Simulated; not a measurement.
# BH₃NPS: a spread of methods and bases

How do the results and run time of BH₃NPS respond when the settings are drawn wide?

Method: the settings change from run to run; program: unnamed code, Gaussian basis.

### Step 1. The molecule

The geometry comes from an earlier relaxation with PBE0-D4 in a triple-zeta def2 set; it is a stationary point, not always the lowest conformer.

SMILES `SP1BN1`, 7 atoms, charge 0, spin multiplicity 1.

Atoms are counted from 1 here; the program's logs count them from 0.

Bond lengths: S1–P2 2.138 Å, S1–H5 1.344 Å, P2–B3 1.899 Å, P2–N4 1.761 Å, B3–N4 1.352 Å, B3–H6 1.184 Å, N4–H7 1.007 Å. Angles: P2–S1–H5 99.5°, S1–P2–B3 104.4°, S1–P2–N4 106.5°, B3–P2–N4 43.2°, P2–B3–N4 63.0°, P2–B3–H6 154.4°, N4–B3–H6 142.5°, P2–N4–B3 73.9°, P2–N4–H7 138.6°, B3–N4–H7 147.0°.

### Step 2. RPBE/def2-SVPD

Options: atoms shaken by 0.15 Å, a grid of angular degree 47, D3(BJ) with three-body dispersion.

Contents of in.yaml:

```yaml
crystal:
  periodic: [false, false, false]
  atoms:
    - {symbol: S, position_ang: [-1.722228, -0.417814, -1.260046]}
    - {symbol: P, position_ang: [-0.071944, 0.129276, -1.208611]}
    - {symbol: B, position_ang: [0.820596, 0.550045, 0.246961]}
    - {symbol: N, position_ang: [1.097881, -0.700239, 0.060194]}
    - {symbol: H, position_ang: [-2.165994, 0.550510, -0.005841]}
    - {symbol: H, position_ang: [0.819794, 1.430233, 1.103262]}
    - {symbol: H, position_ang: [1.162286, -1.451836, 0.485093]}
basis:
  gaussian: {orbitals: def2-SVPD, final_grid: {core_spheres: 20, valence_spheres: 16, degree: 47}}
hamiltonian: {xc: {name: RPBE}, dispersion: d3bjatm}
output: {forces: true}
```

Command:

```
$ dft run in.yaml --threads 2 --pin off --events-out ev --progress --plain --max-ram 4352MiB
```

Log:

```text
Functional definition: RPBE
  name "RPBE"
  cite "Hammer, Hansen & Nørskov, Phys. Rev. B 59, 7413 (1999) doi:10.1103/PhysRevB.59.7413"
  cite "Perdew, Burke & Ernzerhof, Phys. Rev. Lett. 77, 3865 (1996) doi:10.1103/PhysRevLett.77.3865"
  parameter kappa = 0.804
  parameter beta = 0.06672455060314922
  exchange = rpbe_x(kappa = kappa, mu = beta*pi^2/3)
  correlation = pbe_c(beta = beta)
1029 factors; their error is unknown
mean field evaluation 1: about -22314.8564 eV, gradient 6.9e1 eV
mean field evaluation 2: about -22197.8602 eV, gradient 1.8e2 eV
mean field evaluation 4: about -22324.2356 eV, gradient 2.3e1 eV
mean field evaluation 8: about -22326.1170 eV, gradient 4.9e-1 eV
mean field evaluation 16: about -22326.0885 eV, gradient 2.0e-4 eV
mean field -22326.08852727 eV, -820.4686202110 hartree, gradient 2.5e-5 eV, S^2 0.000000; 0 other end points of the search recorded, 0 dependent functions left out
the calculation of the forces begins
reference -22326.08858163 eV, -820.4686222084 hartree; 23, 23 occupied and 92, 92 virtual orbitals, 1029 factors
Total energy: -22327.33503693 eV, -820.5144285958 hartree
Atom 0 at    -1.722228    -0.417814    -1.260046 Å, force   -12.160664    -1.285847     2.789242 eV/Å
Atom 1 at    -0.071944     0.129276    -1.208611 Å, force    11.823012     2.013544    -4.657975 eV/Å
Atom 2 at     0.820596     0.550045     0.246961 Å, force     0.115656     4.935402     4.228700 eV/Å
Atom 3 at     1.097881    -0.700239     0.060194 Å, force    -0.631526     6.278614    -5.811652 eV/Å
Atom 4 at    -2.165994     0.550510    -0.005841 Å, force    -0.602987    -1.829794    -1.545900 eV/Å
Atom 5 at     0.819794     1.430233     1.103262 Å, force     0.228260    -0.301558    -0.284098 eV/Å
Atom 6 at     1.162286    -1.451836     0.485093 Å, force     1.228248    -9.810360     5.281684 eV/Å
Dipole moment:    -0.113214    -0.124771     0.246061 e Å
```

It took 2.6 s on 2 threads of Intel Xeon 6975P-C, shared host.

Largest force 12.866 eV/Å, dipole 1.43 D.

### Step 3. B2GP-PLYP/def2-mTZVPP

Set apart from the defaults: atoms shaken by 0.03 Å, the search for lower states set to off.

Contents of in.yaml:

```yaml
crystal:
  periodic: [false, false, false]
  atoms:
    - {symbol: S, position_ang: [-1.864697, -0.259291, -1.097613]}
    - {symbol: P, position_ang: [0.242256, 0.086668, -1.329906]}
    - {symbol: B, position_ang: [0.807855, 0.616644, 0.425810]}
    - {symbol: N, position_ang: [1.002202, -0.665475, 0.070015]}
    - {symbol: H, position_ang: [-2.100862, 0.391457, 0.084167]}
    - {symbol: H, position_ang: [0.871348, 1.288032, 1.392257]}
    - {symbol: H, position_ang: [1.219959, -1.613351, 0.438421]}
basis:
  gaussian: {orbitals: def2-mTZVPP}
hamiltonian: {xc: {name: B2GP-PLYP}}
scf: {lower_state_search: off}
output: {forces: true}
```

The command is unchanged.

Log, cut to the lines that bear on the results:

```text
Functional definition: B2GP-PLYP
  name "B2GP-PLYP"
  cite "Karton, Tarnopolsky, Lamère, Schatz & Martin, J. Phys. Chem. A 112, 12868 (2008) doi:10.1021/jp801805p"
  cite "Becke, Phys. Rev. A 38, 3098 (1988) doi:10.1103/PhysRevA.38.3098"
  cite "Lee, Yang & Parr, Phys. Rev. B 37, 785 (1988) doi:10.1103/PhysRevB.37.785"
[...]
1029 factors; integrals over basis functions are off by at most 9.0e-4 eV
[...]
mean field -22321.81470504 eV, -820.3115601407 hartree, gradient 3.9e-6 eV, S^2 0.000000; 0 other end points of the search recorded, 0 dependent functions left out
12 core orbitals not correlated: weight in the atoms' cores, before any rotation towards them, 1.000 or more for the frozen orbitals, at most 0.000 for the correlated occupied ones
reference -22321.81481695 eV, -820.3115642534 hartree; 11, 11 occupied and 89, 89 virtual orbitals, 1029 factors
second order -17.37547077 eV of doubles, -0.00000000 eV of singles
[...]
Total energy: -22328.06998643 eV, -820.5414374918 hartree
Atom 0 at    -1.864697    -0.259291    -1.097613 Å, force    -0.473111     0.256051     0.543470 eV/Å
Atom 1 at     0.242256     0.086668    -1.329906 Å, force     0.126419     0.308986    -0.156115 eV/Å
Atom 2 at     0.807855     0.616644     0.425810 Å, force    -0.156712     0.225383     0.273047 eV/Å
Atom 3 at     1.002202    -0.665475     0.070015 Å, force     0.614370    -1.844347     0.704989 eV/Å
Atom 4 at    -2.100862     0.391457     0.084167 Å, force     0.165475    -0.317277    -0.592595 eV/Å
Atom 5 at     0.871348     1.288032     1.392257 Å, force     0.026516     0.156571    -0.193327 eV/Å
Atom 6 at     1.219959    -1.613351     0.438421 Å, force    -0.302957     1.214633    -0.579470 eV/Å
Dipole moment:     0.254827    -0.116249     0.417693 e Å
Checks for a lower state left out: starts, cluster_reference, orbital_swaps, neighbouring_geometries, increment
```

It took 6.5 s on 2 threads of Intel Xeon 6975P-C, shared host.

Largest force 2.068 eV/Å, dipole 2.42 D.

### Step 4. BHLYP/def2-SVP

Options: a grid of angular degree 47, relativity set to none, the search for lower states set to light.

Contents of in.yaml:

```yaml
crystal:
  periodic: [false, false, false]
  atoms:
    - {symbol: S, position_ang: [-1.893538, -0.219042, -1.105436]}
    - {symbol: P, position_ang: [0.210700, 0.111885, -1.291516]}
    - {symbol: B, position_ang: [0.768174, 0.600008, 0.457367]}
    - {symbol: N, position_ang: [0.966572, -0.684979, 0.085403]}
    - {symbol: H, position_ang: [-2.112298, 0.395327, 0.070081]}
    - {symbol: H, position_ang: [0.883191, 1.341709, 1.372995]}
    - {symbol: H, position_ang: [1.238500, -1.612908, 0.365305]}
basis:
  gaussian: {orbitals: def2-SVP, final_grid: {core_spheres: 20, valence_spheres: 16, degree: 47}}
hamiltonian: {xc: {name: BHLYP}, pseudopotentials: {relativity: none}}
scf: {lower_state_search: light}
```

The command is unchanged.

Log:

```text
Functional definition: BHLYP
  name "BHLYP"
  cite "Becke, J. Chem. Phys. 98, 1372 (1993) doi:10.1063/1.464304"
  cite "Becke, Phys. Rev. A 38, 3098 (1988) doi:10.1103/PhysRevA.38.3098"
  cite "Lee, Yang & Parr, Phys. Rev. B 37, 785 (1988) doi:10.1103/PhysRevB.37.785"
  parameter a = 0.5
  exchange = (1 - a)*b88_x + a*exact_x
  correlation = lyp_c
761 factors; integrals over basis functions are off by at most 1.1e-3 eV
mean field evaluation 1: about -22326.3104 eV, gradient 4.0e1 eV
mean field evaluation 2: about -22324.1819 eV, gradient 5.0e1 eV
mean field evaluation 4: about -22329.7682 eV, gradient 1.5e0 eV
mean field evaluation 8: about -22330.0102 eV, gradient 1.7e-1 eV
mean field evaluation 16: about -22330.0103 eV, gradient 9.0e-5 eV
mean field -22330.01033442 eV, -820.6127439654 hartree, gradient 2.7e-5 eV, S^2 0.000000; 0 other end points of the search recorded, 0 dependent functions left out
reference -22330.01048843 eV, -820.6127496250 hartree; 23, 23 occupied and 56, 56 virtual orbitals, 761 factors
Total energy: -22330.01048843 eV, -820.6127496250 hartree
```

Wall time 2.1 s (2 threads of Intel Xeon 6975P-C, shared host).

### Step 5. r2SCAN50/aug-pcseg-2

This run has charge -1, multiplicity 2, atoms shaken by 0.15 Å.

Contents of in.yaml:

```yaml
crystal:
  periodic: [false, false, false]
  atoms:
    - {symbol: S, position_ang: [-2.218913, -0.187769, -1.347103]}
    - {symbol: P, position_ang: [0.019821, 0.326548, -1.159498]}
    - {symbol: B, position_ang: [0.677190, 0.567908, 0.696627]}
    - {symbol: N, position_ang: [0.904903, -0.605715, 0.145440]}
    - {symbol: H, position_ang: [-2.223653, 0.200830, 0.177695]}
    - {symbol: H, position_ang: [0.701073, 1.272163, 1.420495]}
    - {symbol: H, position_ang: [1.385551, -1.747720, 0.417068]}
basis:
  gaussian: {orbitals: aug-pcseg-2}
total_charge: -1
magnetization: {spin_polarized: true, initial_magnetization: 1}
hamiltonian: {xc: {name: r2SCAN50}}
```

The command is unchanged.

Log, cut to the lines that bear on the results:

```text
Functional definition: r2SCAN50
  name "r2SCAN50"
  cite "Bursch, Neugebauer, Ehlert & Grimme, J. Chem. Phys. 156, 134105 (2022) doi:10.1063/5.0086040"
  cite "Furness, Kaplan, Ning, Perdew & Sun, J. Phys. Chem. Lett. 11, 8208 (2020) doi:10.1021/acs.jpclett.0c02405"
  cite "Furness, Kaplan, Ning, Perdew & Sun, J. Phys. Chem. Lett. 11, 9248 (2020) doi:10.1021/acs.jpclett.0c03077"
  parent r2scan
[...]
1324 factors; their error is unknown
[...]
mean field -22334.88442896 eV, -820.7918636358 hartree, gradient 1.4e-5 eV, S^2 0.755813; 8 other end points of the search recorded, 0 dependent functions left out
reference -22334.88446775 eV, -820.7918650616 hartree; 24, 23 occupied and 237, 238 virtual orbitals, 1324 factors
Total energy: -22334.88446775 eV, -820.7918650616 hartree
```

Run time: 71 s. Hardware: 2 threads of Intel Xeon 6975P-C, shared host; peak memory 1.1 GiB.

⟨S²⟩ 0.756.

### Step 6. CAM-B3LYP/cc-pVTZ

Options: charge -1, multiplicity 2, coordinates scaled by 1.25.

Contents of in.yaml:

```yaml
crystal:
  periodic: [false, false, false]
  atoms:
    - {symbol: S, position_ang: [-2.366923, -0.273803, -1.381795]}
    - {symbol: P, position_ang: [0.263375, 0.139857, -1.614394]}
    - {symbol: B, position_ang: [0.960217, 0.750010, 0.571709]}
    - {symbol: N, position_ang: [1.208215, -0.856224, 0.106753]}
    - {symbol: H, position_ang: [-2.640373, 0.494158, 0.087601]}
    - {symbol: H, position_ang: [1.103989, 1.677136, 1.716244]}
    - {symbol: H, position_ang: [1.548125, -2.016135, 0.456631]}
basis:
  gaussian: {orbitals: cc-pVTZ}
total_charge: -1
magnetization: {spin_polarized: true, initial_magnetization: 1}
hamiltonian: {xc: {name: CAM-B3LYP}}
output: {forces: true}
```

Same command.

Log, cut to the lines that bear on the results:

```text
Functional definition: CAM-B3LYP
  name "CAM-B3LYP"
  cite "Yanai, Tew & Handy, Chem. Phys. Lett. 393, 51 (2004) doi:10.1016/j.cplett.2004.06.011"
  cite "Iikura, Tsuneda, Yanai & Hirao, J. Chem. Phys. 115, 3540 (2001) doi:10.1063/1.1383587"
  cite "Becke, Phys. Rev. A 38, 3098 (1988) doi:10.1103/PhysRevA.38.3098"
  cite "Lee, Yang & Parr, Phys. Rev. B 37, 785 (1988) doi:10.1103/PhysRevB.37.785"
  cite "Vosko, Wilk & Nusair, Can. J. Phys. 58, 1200 (1980) doi:10.1139/p80-159"
[...]
  # Exact exchange under (alpha + beta erf(omega r))/r, Becke's under what is left of 1/r.
[...]
1119 factors; their error is unknown
247 factors; integrals over basis functions are off by at most 2.7e-5 eV
[...]
mean field -22334.56837262 eV, -820.7802487795 hartree, gradient 7.6e-7 eV, S^2 0.765148; 6 other end points of the search recorded, 0 dependent functions left out
[...]
reference -22334.56850027 eV, -820.7802534708 hartree; 24, 23 occupied and 146, 147 virtual orbitals, 1119 factors
Total energy: -22334.56850027 eV, -820.7802534708 hartree
Atom 0 at    -2.366923    -0.273803    -1.381795 Å, force     0.394415     2.272478     3.196160 eV/Å
Atom 1 at     0.263375     0.139857    -1.614394 Å, force    -0.134366    -0.046470     3.408149 eV/Å
Atom 2 at     0.960217     0.750010     0.571709 Å, force     0.247705    -5.053723    -1.600432 eV/Å
Atom 3 at     1.208215    -0.856224     0.106753 Å, force    -0.082589     2.485892     1.601607 eV/Å
Atom 4 at    -2.640373     0.494158     0.087601 Å, force     0.650101    -1.755925    -3.437558 eV/Å
Atom 5 at     1.103989     1.677136     1.716244 Å, force    -0.272261    -2.183212    -2.532448 eV/Å
Atom 6 at     1.548125    -2.016135     0.456631 Å, force    -0.803006     4.280959    -0.635478 eV/Å
Dipole moment:     0.146595    -0.006068    -0.010658 e Å
```

Run time: 31 s. Hardware: 2 threads of Intel Xeon 6975P-C, shared host; peak memory 0.73 GiB.

Largest force 5.307 eV/Å, ⟨S²⟩ 0.765.

### Step 7. RPBE/cc-pVTZ

Set apart from the defaults: D4 dispersion.

Contents of in.yaml:

```yaml
crystal:
  periodic: [false, false, false]
  atoms:
    - {symbol: S, position_ang: [-1.893538, -0.219042, -1.105436]}
    - {symbol: P, position_ang: [0.210700, 0.111885, -1.291516]}
    - {symbol: B, position_ang: [0.768174, 0.600008, 0.457367]}
    - {symbol: N, position_ang: [0.966572, -0.684979, 0.085403]}
    - {symbol: H, position_ang: [-2.112298, 0.395327, 0.070081]}
    - {symbol: H, position_ang: [0.883191, 1.341709, 1.372995]}
    - {symbol: H, position_ang: [1.238500, -1.612908, 0.365305]}
basis:
  gaussian: {orbitals: cc-pVTZ}
hamiltonian: {xc: {name: RPBE}, dispersion: d4}
```

Same command.

Log:

```text
Functional definition: RPBE
  name "RPBE"
  cite "Hammer, Hansen & Nørskov, Phys. Rev. B 59, 7413 (1999) doi:10.1103/PhysRevB.59.7413"
  cite "Perdew, Burke & Ernzerhof, Phys. Rev. Lett. 77, 3865 (1996) doi:10.1103/PhysRevLett.77.3865"
  parameter kappa = 0.804
  parameter beta = 0.06672455060314922
  exchange = rpbe_x(kappa = kappa, mu = beta*pi^2/3)
  correlation = pbe_c(beta = beta)
1100 factors; their error is unknown
mean field evaluation 1: about -22330.2708 eV, gradient 6.7e1 eV
mean field evaluation 2: about -22278.8524 eV, gradient 1.4e2 eV
mean field evaluation 4: about -22338.9376 eV, gradient 1.6e1 eV
mean field evaluation 8: about -22339.6765 eV, gradient 1.4e-1 eV
mean field evaluation 16: about -22339.6444 eV, gradient 2.1e-4 eV
mean field -22339.64437472 eV, -820.9667884160 hartree, gradient 1.9e-5 eV, S^2 0.000000; 0 other end points of the search recorded, 0 dependent functions left out
reference -22339.64441059 eV, -820.9667897342 hartree; 23, 23 occupied and 147, 147 virtual orbitals, 1100 factors
Total energy: -22340.28549320 eV, -820.9903490856 hartree
```

It took 1.9 s on 2 threads of Intel Xeon 6975P-C, shared host.

### Step 8. RPBE/def2-TZVPD

This run has the search for lower states set to light.

Changes to in.yaml since step 7:

```diff
@@ -11,3 +11,5 @@
 basis:
-  gaussian: {orbitals: cc-pVTZ}
-hamiltonian: {xc: {name: RPBE}, dispersion: d4}
+  gaussian: {orbitals: def2-TZVPD}
+hamiltonian: {xc: {name: RPBE}}
+scf: {lower_state_search: light}
+output: {forces: true}
```

The command is unchanged.

Log, cut to the lines that bear on the results:

```text
Functional definition: RPBE
  name "RPBE"
  cite "Hammer, Hansen & Nørskov, Phys. Rev. B 59, 7413 (1999) doi:10.1103/PhysRevB.59.7413"
  cite "Perdew, Burke & Ernzerhof, Phys. Rev. Lett. 77, 3865 (1996) doi:10.1103/PhysRevLett.77.3865"
[...]
1065 factors; their error is unknown
[...]
mean field -22339.61174152 eV, -820.9655891681 hartree, gradient 3.4e-5 eV, S^2 0.000000; 0 other end points of the search recorded, 0 dependent functions left out
[...]
reference -22339.61179693 eV, -820.9655912043 hartree; 23, 23 occupied and 167, 167 virtual orbitals, 1065 factors
Total energy: -22339.61179693 eV, -820.9655912043 hartree
Atom 0 at    -1.893538    -0.219042    -1.105436 Å, force    -0.437159    -0.196501    -0.272025 eV/Å
Atom 1 at     0.210700     0.111885    -1.291516 Å, force     0.070110     0.262692    -0.771592 eV/Å
Atom 2 at     0.768174     0.600008     0.457367 Å, force     0.008801     0.634885     0.310836 eV/Å
Atom 3 at     0.966572    -0.684979     0.085403 Å, force     0.298499    -0.536997     0.179300 eV/Å
Atom 4 at    -2.112298     0.395327     0.070081 Å, force    -0.086752     0.139262     0.271259 eV/Å
Atom 5 at     0.883191     1.341709     1.372995 Å, force     0.016546     0.122480     0.154284 eV/Å
Atom 6 at     1.238500    -1.612908     0.365305 Å, force     0.129954    -0.425821     0.127938 eV/Å
Dipole moment:     0.252911    -0.143703     0.382631 e Å
```

Wall time 2.9 s (2 threads of Intel Xeon 6975P-C, shared host).

Largest force 0.818 eV/Å, dipole 2.31 D.

### Step 9. B3LYP/6-31++G**

Changes to in.yaml since step 8:

```diff
@@ -11,5 +11,4 @@
 basis:
-  gaussian: {orbitals: def2-TZVPD}
-hamiltonian: {xc: {name: RPBE}}
-scf: {lower_state_search: light}
+  gaussian: {orbitals: "6-31++G**"}
+hamiltonian: {xc: {name: B3LYP}}
 output: {forces: true}
```

Same command.

Log, cut to the lines that bear on the results:

```text
Functional definition: B3LYP
  name "B3LYP"
  cite "Stephens, Devlin, Chabalowski & Frisch, J. Phys. Chem. 98, 11623 (1994) doi:10.1021/j100096a001"
  cite "Becke, Phys. Rev. A 38, 3098 (1988) doi:10.1103/PhysRevA.38.3098"
  cite "Lee, Yang & Parr, Phys. Rev. B 37, 785 (1988) doi:10.1103/PhysRevB.37.785"
  cite "Vosko, Wilk & Nusair, Can. J. Phys. 58, 1200 (1980) doi:10.1139/p80-159"
[...]
899 factors; integrals over basis functions are off by at most 1.3e-3 eV
[...]
mean field -22339.72947049 eV, -820.9699156280 hartree, gradient 3.9e-5 eV, S^2 0.000000; 0 other end points of the search recorded, 0 dependent functions left out
[...]
reference -22339.72978672 eV, -820.9699272491 hartree; 23, 23 occupied and 79, 79 virtual orbitals, 899 factors
Total energy: -22339.72978672 eV, -820.9699272491 hartree
Atom 0 at    -1.893538    -0.219042    -1.105436 Å, force    -0.601903    -0.153108    -0.097451 eV/Å
Atom 1 at     0.210700     0.111885    -1.291516 Å, force     0.274698     0.298701    -0.831846 eV/Å
Atom 2 at     0.768174     0.600008     0.457367 Å, force     0.143305     0.320354     0.396847 eV/Å
Atom 3 at     0.966572    -0.684979     0.085403 Å, force     0.225130    -0.290111     0.375281 eV/Å
Atom 4 at    -2.112298     0.395327     0.070081 Å, force    -0.102913     0.056000     0.146189 eV/Å
Atom 5 at     0.883191     1.341709     1.372995 Å, force    -0.011156    -0.022791    -0.050062 eV/Å
Atom 6 at     1.238500    -1.612908     0.365305 Å, force     0.072840    -0.209044     0.061044 eV/Å
Dipole moment:     0.284033    -0.091271     0.436645 e Å
```

It took 2.5 s on 2 threads of Intel Xeon 6975P-C, shared host.

Largest force 0.926 eV/Å, dipole 2.54 D.

### Step 10. revPBE0/def2-TZVPD

Set apart from the defaults: a grid of angular degree 47, D3(BJ) with three-body dispersion, high accuracy, the search for lower states set to off.

Changes to in.yaml since step 9:

```diff
@@ -11,4 +11,6 @@
 basis:
-  gaussian: {orbitals: "6-31++G**"}
-hamiltonian: {xc: {name: B3LYP}}
+  gaussian: {orbitals: def2-TZVPD, final_grid: {core_spheres: 20, valence_spheres: 16, degree: 47}}
+hamiltonian: {xc: {name: revPBE0}, dispersion: d3bjatm}
+accuracy: high
+scf: {lower_state_search: off}
 output: {forces: true}
```

Launched as before.

Log, cut to the lines that bear on the results:

```text
Functional definition: revPBE0
  name "revPBE0"
  cite "Zhang & Yang, Phys. Rev. Lett. 80, 890 (1998) doi:10.1103/PhysRevLett.80.890"
  cite "Adamo & Barone, J. Chem. Phys. 110, 6158 (1999) doi:10.1063/1.478522"
  cite "Perdew, Burke & Ernzerhof, Phys. Rev. Lett. 77, 3865 (1996) doi:10.1103/PhysRevLett.77.3865"
[...]
3078 factors; integrals over basis functions are off by at most 3.5e-9 eV
[...]
mean field -22336.81371243 eV, -820.8627634958 hartree, gradient 2.1e-8 eV, S^2 0.000000; 0 other end points of the search recorded, 0 dependent functions left out
[...]
reference -22336.81371733 eV, -820.8627636759 hartree; 23, 23 occupied and 167, 167 virtual orbitals, 3078 factors
Total energy: -22337.20039715 eV, -820.8769738970 hartree
Atom 0 at    -1.893538    -0.219042    -1.105436 Å, force    -0.072523    -0.012469     0.008048 eV/Å
Atom 1 at     0.210700     0.111885    -1.291516 Å, force     0.038632     0.027515    -0.099060 eV/Å
Atom 2 at     0.768174     0.600008     0.457367 Å, force    -0.006807     0.147069     0.081548 eV/Å
Atom 3 at     0.966572    -0.684979     0.085403 Å, force     0.045559    -0.166293     0.009140 eV/Å
Atom 4 at    -2.112298     0.395327     0.070081 Å, force     0.001501    -0.000536     0.002872 eV/Å
Atom 5 at     0.883191     1.341709     1.372995 Å, force    -0.003516     0.009111     0.002407 eV/Å
Atom 6 at     1.238500    -1.612908     0.365305 Å, force    -0.002847    -0.004396    -0.004954 eV/Å
Dipole moment:     0.260355    -0.128596     0.401622 e Å
Checks for a lower state left out: stability, starts, cluster_reference, orbital_swaps, neighbouring_geometries, increment
```

It took 17 s on 2 threads of Intel Xeon 6975P-C, shared host; peak memory 0.9 GiB.

Largest force 0.173 eV/Å, dipole 2.38 D.

### Step 11. All runs side by side

| level | charge | multiplicity | geometry | functions | energy (eV) | time |
| --- | --- | --- | --- | --- | --- | --- |
| RPBE/def2-SVPD | 0 | 1 | shaken | 115 | -22327.335 | 2.6 s |
| B2GP-PLYP/def2-mTZVPP | 0 | 1 | shaken | 112 | -22328.070 | 6.5 s |
| BHLYP/def2-SVP | 0 | 1 | relaxed | 79 | -22330.010 | 2.1 s |
| r2SCAN50/aug-pcseg-2 | -1 | 2 | shaken | 261 | -22334.884 | 71 s |
| CAM-B3LYP/cc-pVTZ | -1 | 2 | scaled | 170 | -22334.569 | 31 s |
| RPBE/cc-pVTZ | 0 | 1 | relaxed | 170 | -22340.285 | 1.9 s |
| RPBE/def2-TZVPD | 0 | 1 | relaxed | 190 | -22339.612 | 2.9 s |
| B3LYP/6-31++G** | 0 | 1 | relaxed | 102 | -22339.730 | 2.5 s |
| revPBE0/def2-TZVPD | 0 | 1 | relaxed | 190 | -22337.200 | 17 s |

### Step 12. Outcome

| quantity | value |
| --- | --- |
| runs | 9 |
| quickest | RPBE/cc-pVTZ, 1.9 s |
| slowest | r2SCAN50/aug-pcseg-2, 71 s |
| spread of total energies, same state and geometry | 10.3 eV |
| dipole, same state and geometry | 2.31 to 2.54 D |

Run time spans a factor of 38, from RPBE/cc-pVTZ to r2SCAN50/aug-pcseg-2. The jobs differ in tasks and options as well as level. Total energies at one charge and spin differ by 10 eV between levels, so only differences within one level mean anything. At the PBE0-D4/def2-TZVP geometry and in the same state, runs without warnings or point charges leave forces up to 0.93 eV/Å (B3LYP/6-31++G**), against 12.9 eV/Å where the atoms were moved. At that geometry and state the dipole changes by 10 % between the lowest and highest value.
